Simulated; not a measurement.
# WC: optics and the fine band structure, part 2 of 2

What do the bands imply for light and for carriers? Levels are solved on a fine mesh after the ground state. Runs: cell and atoms relaxed (PAW); reference run (PAW and LAPW).

DFT LDA. The steps go on from the part before.

**5. Reference run, fine mesh, LAPW**

File input.yaml:

```yaml
crystal:
  lattice:
    - [2.88415139235, 0.0, 0.0]
    - [-1.44207569618, 2.49774837414, 0.0]
    - [0.0, 0.0, 2.8117553913]
  atoms:
    - { symbol: W, position: [0.0, 0.0, 0.0] }
    - { symbol: C, position: [0.666666666667, 0.333333333333, 0.5] }
kpoints:
  mp_grid: { grid: [14, 14, 12] }
scf:
  occupations: { method: fermi_dirac, width: 0.1 }
hamiltonian:
  xc: lda
  pseudopotentials: { kind: all_electron, lapw: { basis_error: 0.001 } }
output:
  forces: true
  stress: true
  eigenvalues: true
  eigenstates:
    nscf_kmesh: { grid: [20, 20, 20] }
    de_dk: true
    e_range: [-14, 14]
  optics:
    e_range: [0, 30]
    de: 0.2
    sigma: 0.15
    bands: { spectra_wanted_up_to: 30 }
    nscf_kmesh: { grid: [20, 20, 20] }
    drude_damping: 0.03
checkpoint:
  write: ck
  write_wavefunctions: false
```

Command:

```console
$ dft run input.yaml --threads 1 --pin off --max-ram 3072MiB --backend cpu --events-out ev --progress --plain --runs-dir out
```

The log of the run:

```text
LAPW: plane waves up to 9.466 Å⁻¹, error target 1.0e-3 eV per atom; small_component_spin mean_spin; C in spheres of 0.898 Å, 6 of its electrons in bands, Dirac shells []; W in spheres of 1.282 Å, 44 of its electrons in bands, Dirac shells [] (how accurate: hamiltonian.pseudopotentials.lapw.basis_error, Limitations)
Engine: dft
Pseudopotentials: kind: all_electron
Pseudopotential: W, LAPW, valence charge 44, lapw/all_electron/scalar/gaussian/W, Koelling and Harmon's equation, gaussian nucleus
Pseudopotential: C, LAPW, valence charge 6, lapw/all_electron/scalar/gaussian/C, Koelling and Harmon's equation, gaussian nucleus
Functional definition: SPW92
  exchange = slater_x
  correlation = pw_c
Crystal: 2 atoms, lattice volume = 20.256 Å³
Basis set: ecut = 341.4243859453813 eV, 315 PW (Γ), exchange–correlation at level 2
Bands: 30, of which v1, the nominal top of the filled ones, is band 25 counted from 1 (24 counted from 0)
Symmetry: 12 space group operations
Space group: P-6m2 (ITA 187), of the structure as read, at distance tolerance 2.7e-5 Å
k-points: 168 of 2352 (time reversal used)
Non-local potential: W, projectors of the file, none
Non-local potential: C, projectors of the file, none
Initial density: superposition of atomic densities (chi_scale 0.1, normalization cell, long waves kept (reshape's long-wave potential 0.00 eV rms))
Initial wavefunctions: plane waves of lowest kinetic energy (no species holds an atomic orbital)
Functional: x = slater, c = lda
iter 1 solved again at ethr=8.09e-3 eV; its pass at ethr=1.00e-1 eV (dr2=4.05e0 eV) is discarded
SCF iter   1: F=—  HF=-439978.465821 eV  |F-HF|=—  |Δ(HF+E_count)|=         —  Δρ=1.29e-1  dr2=4.04e0  ethr=8.09e-3  ⟨swp⟩=2.0  Hψ=31250  notcnv=0
preconditioner: auto → none  [metal: Δε(μ)=0.083 eV  Ē_g=27.672 eV  σ=0.100 eV  W_gap=0.20  n_scr=8 (ndim 8)  ℏωp=45.2 eV  f_vac=0.000  D(μ)=0.18/eV (n_scr^D=0)  sad-step TF]
iter 2 solved again at ethr=2.65e-4 eV; its pass at ethr=8.09e-3 eV (dr2=1.32e-1 eV) is discarded
SCF iter   2: F=—  HF=-439976.948619 eV  |F-HF|=—  |Δ(HF+E_count)|=    1.52e0  Δρ=2.65e-2  dr2=1.32e-1  ethr=2.65e-4  ⟨swp⟩=2.0  Hψ=25844  notcnv=0
SCF iter   3: F=—  HF=-439976.891518 eV  |F-HF|=—  |Δ(HF+E_count)|=         —  Δρ=1.19e-2  dr2=1.34e-2  ethr=2.65e-4  ⟨swp⟩=2.3  Hψ=15264  notcnv=0
the basis was enlarged: its passes take 268.7 KiB over the memory plan, 1 of 1 planned eigensolver slots
SCF iter   4: F=—  HF=-439976.887507 eV  |F-HF|=—  |Δ(HF+E_count)|=   4.01e-3  Δρ=3.90e-3  dr2=1.40e-3  ethr=2.69e-5  ⟨swp⟩=2.7  Hψ=14834  notcnv=0
SCF iter   5: F=—  HF=-439976.882955 eV  |F-HF|=—  |Δ(HF+E_count)|=   4.55e-3  Δρ=1.35e-3  dr2=2.21e-4  ethr=2.80e-6  ⟨swp⟩=2.9  Hψ=15151  notcnv=0
SCF iter   6: F=—  HF=-439976.882893 eV  |F-HF|=—  |Δ(HF+E_count)|=   6.19e-5  Δρ=1.13e-4  dr2=1.66e-6  ethr=4.42e-7  ⟨swp⟩=2.0  Hψ=14679  notcnv=0
SCF iter   7: F=—  HF=-439976.882892 eV  |F-HF|=—  |Δ(HF+E_count)|=   9.71e-7  Δρ=2.79e-5  dr2=1.06e-7  ethr=3.33e-9  ⟨swp⟩=3.0  Hψ=15084  notcnv=0
SCF iter   8: F=—  HF=-439976.882892 eV  |F-HF|=—  |Δ(HF+E_count)|=   2.86e-8  Δρ=3.30e-6  dr2=1.20e-9  ethr=2.12e-10  ⟨swp⟩=2.9  Hψ=15154  notcnv=0
SCF iter   9: F=—  HF=-439976.882892 eV  |F-HF|=—  |Δ(HF+E_count)|=  2.91e-10  Δρ=3.63e-7  dr2=1.88e-11  ethr=7.90e-12 (applied; sched 2.41e-12)  ⟨swp⟩=2.7  Hψ=14809  notcnv=0
SCF iter  10: F=-439976.882892 eV  HF=-439976.882892 eV  |F-HF|=2.91e-10  |Δ(HF+E_count)|=  3.49e-10  Δρ=7.40e-8  dr2=1.18e-12  ethr=7.90e-12 (applied; sched 1.00e-12)  ⟨swp⟩=2.0  Hψ=14679  notcnv=0
SCF 1 converged in 10 iterations: F = -439976.882892 eV  dr2 = 1.18e-12
NSCF: frozen V_eff on 484 k-points
the basis was enlarged: its passes take 30.0 MiB over the memory plan, 1 of 1 planned eigensolver slots
NSCF: frozen V_eff on 484 k-points
SCF converged after 10 iterations
Free energy (F): -439976.882892 eV
Harris-Foulkes:  -439976.882892 eV  (|F-HF|=2.91e-10)
Internal energy: -439976.872588 eV  (E = F + TS)
E sigma→0 (E₀):  -439976.877740 eV
Entropy (-TS):   -0.010304 eV (-5.152 meV/atom)
Fermi energy:    26.039911 eV
--- Per-component energies (eV) ---
  E_band       = -4869.642769
  E_kinetic    = 492491.424230
  E_xc         = -8716.609207
  E_electrostatic = -923751.687612  (all electrons and nuclei)
  E_smearing   = -0.010304  (= −TS)
  E_closure    = 0.000000  (closes the sum)
  E_atoms      = -439953.591322  (free atoms, spherical and without spin; not in F)
  Σ components = -439976.882892   (vs F -439976.882892, Δ=0.00e0)
  Basis errors (estimates in eV, not in F): energy 3.6e-4 per atom: plane waves 3.3e-4 (1.8e-4 summed), levels above the bands 9.4e-53, relativity 9.8e-9, radial functions 2.8e-5, core shells 2.1e-7; eigenvalues (radial functions only) 3.1e-6; not estimated: angular momenta, meshes, grids; target (lapw.basis_error) 1.0e-3; muffin-tin radii C 0.898 Å, W 1.282 Å
--- Forces (eV/Å), atoms counted from 1 ---
  atom   1  W     -0.00000000    -0.00000000     0.00000000
  atom   2  C      0.00000000     0.00000000    -0.00000000
  max |Σ_I F_I| component: 9.25e-17 eV/Å
--- Stress (GPa, compression-positive) ---
        0.014984      -0.000000       0.000000
        0.000000       0.014984      -0.000000
        0.000000      -0.000000      -0.012494
  P = ⅓ Tr σ = 0.0058 GPa (0.058 kbar)
--- Band table (eV; the first three rows and the last of 168) ---
  k-point 0: bands = ["-390.7948", "-390.7948", "-390.7891", "-236.3006", "-206.3991", "-206.3991", "-206.3954", "-206.3954", "-206.3828", "-47.8217", "-11.8334", "-11.7224", "-11.7224", "-2.0232", "-2.0127", "-2.0127", "-2.0023", "-2.0023", "-1.9884", "-1.9761", "11.5490", "21.5805", "22.5847", "22.5847", "26.1584", "29.3320", "29.3320", "31.7589", "31.7589", "32.6747"]
  k-point 1: bands = ["-390.7948", "-390.7948", "-390.7891", "-236.3006", "-206.3991", "-206.3991", "-206.3954", "-206.3954", "-206.3828", "-47.8186", "-11.8911", "-11.7173", "-11.7173", "-2.0231", "-2.0132", "-2.0132", "-2.0010", "-2.0010", "-1.9907", "-1.9761", "11.7260", "21.5105", "22.6639", "22.6639", "26.1345", "28.7341", "28.7341", "32.1061", "32.1061", "32.7964"]
  k-point 2: bands = ["-390.7948", "-390.7948", "-390.7891", "-236.3006", "-206.3991", "-206.3991", "-206.3954", "-206.3954", "-206.3828", "-47.8101", "-12.0464", "-11.7036", "-11.7036", "-2.0229", "-2.0147", "-2.0147", "-1.9976", "-1.9976", "-1.9970", "-1.9760", "12.2343", "21.1614", "22.8907", "22.8907", "26.3054", "27.6508", "27.6508", "32.3763", "32.3763", "33.1294"]
  k-point 167: bands = ["-390.7948", "-390.7948", "-390.7891", "-236.3006", "-206.3991", "-206.3991", "-206.3954", "-206.3954", "-206.3828", "-47.7036", "-12.4389", "-12.3002", "-12.1605", "-2.0169", "-2.0132", "-2.0106", "-2.0053", "-1.9956", "-1.9930", "-1.9900", "15.0959", "18.6963", "20.5279", "24.4392", "25.3700", "30.6321", "32.7005", "33.6247", "35.4731", "36.3542"]
--- Fermi surface from the table of eigenstates, both spin states counted (twice the sheets' area in a run without spin) ---
  How far the three rows differ hints at the mesh's error and does not bound it.
  reading                E - E_F (eV)   area (Å⁻²)  resistivity times mean free path along x, y, z (Ω·m²), under one mean free path over the surface
  by tetrahedra               -0.0292       12.371  2.3396e-15  2.3396e-15  2.7842e-15
  by the states' slopes        0.0039       13.337  2.1086e-15  2.1086e-15  2.7756e-15
  on every second point       -0.0879        9.597  2.9354e-15  2.9354e-15  3.8393e-15
```

Run time: 6.3 min. Hardware: 1 thread of Arm Neoverse V2, shared host; peak memory 0.79 GiB.

Dielectric function (mesh 20×20×20, lines of 0.15 eV; the Drude term is formed anew from the plasma energy of the Fermi-surface sheets, so it departs from the program's file; smoothed further over energy, so single values depart from the program's file; independent particles, no excitons); n, R and the loss function are for light polarised along x:

```tsv
E (eV)	Re εxx	Im εxx	Re εzz	Im εzz	n	R	loss
1.0	11.40	7.15	17.98	6.37	3.53	0.344	0.039
2.2	19.18	11.93	24.59	15.26	4.57	0.441	0.023
3.4	12.30	20.03	7.61	25.80	4.23	0.487	0.036
4.6	3.18	18.14	5.33	14.73	3.29	0.494	0.053
5.8	1.60	10.91	2.60	16.20	2.51	0.411	0.090
7.0	3.64	13.44	2.38	14.06	2.96	0.431	0.069
8.2	-1.51	13.16	-8.70	11.77	2.42	0.492	0.075
9.4	-4.52	7.90	-4.25	4.47	1.51	0.539	0.095
10.6	-3.45	5.84	-1.58	3.57	1.29	0.502	0.127
11.8	-3.62	4.76	-0.36	4.87	1.09	0.525	0.133
13.0	-2.73	2.10	-1.88	5.38	0.60	0.576	0.177
14.2	-1.02	2.07	-2.09	3.52	0.80	0.347	0.388
15.4	-0.76	2.72	-2.99	3.21	1.02	0.306	0.341
16.6	-1.56	2.23	-2.03	1.30	0.76	0.419	0.301
17.8	-1.28	2.11	-1.12	1.58	0.77	0.385	0.347
19.0	-1.21	1.12	-1.31	1.26	0.47	0.476	0.413
20.2	-0.60	1.19	-0.53	1.13	0.61	0.316	0.670
21.4	-0.58	0.85	-0.77	1.11	0.47	0.363	0.807
22.6	-0.29	0.75	-0.57	0.96	0.51	0.282	1.153
23.8	-0.15	0.65	-0.59	0.49	0.51	0.242	1.464
25.0	0.02	0.73	-0.27	0.55	0.61	0.170	1.360
26.2	0.02	0.57	-0.14	0.24	0.54	0.181	1.753
27.4	0.29	0.54	0.22	0.28	0.67	0.092	1.443
28.6	0.22	0.57	0.34	0.31	0.64	0.110	1.529
29.8	0.33	0.44	0.45	0.38	0.66	0.079	1.465
```

Sheets of the Fermi surface:

```tsv
spin	band	filled share of the zone	states (1/eV/cell)	mean speed (10⁶ m/s)	area (1/Å²)
both	25	0.976	0.186	0.58	4.36
both	26	0.024	0.117	0.47	2.22
```

**6. All runs together**

| run | mesh | states at the Fermi level (1/eV/atom) | plasma energy x, y, z (eV) | mean speed (10⁶ m/s) |
| --- | --- | --- | --- | --- |
| reference run, PAW | 20×20×20 | 0.15 | 3.60, 3.60, 3.24 | 0.54 |
| reference run, LAPW | 20×20×20 | 0.15 | 3.60, 3.60, 3.25 | 0.54 |

**7. Outcome**

The summary covers parts 1 to 2.

| quantity | value |
| --- | --- |
| gap | none |
| strongest local maximum of Im εxx | 3.2 eV |

What this shows: There is no gap, but the mesh doesn't resolve the Fermi surface: the program's readings of its area differ widely, so the numbers above are rough and none is quoted. The spectra hold no excitons and no local fields. Cautions: frozen-core PAW files fitted under PBE, their cores solved anew for the functional of the run; no spin-orbit coupling on heavy atoms; these sums move with the mesh, by several per cent and more for small sheets; Fermi surface not resolved by the mesh.
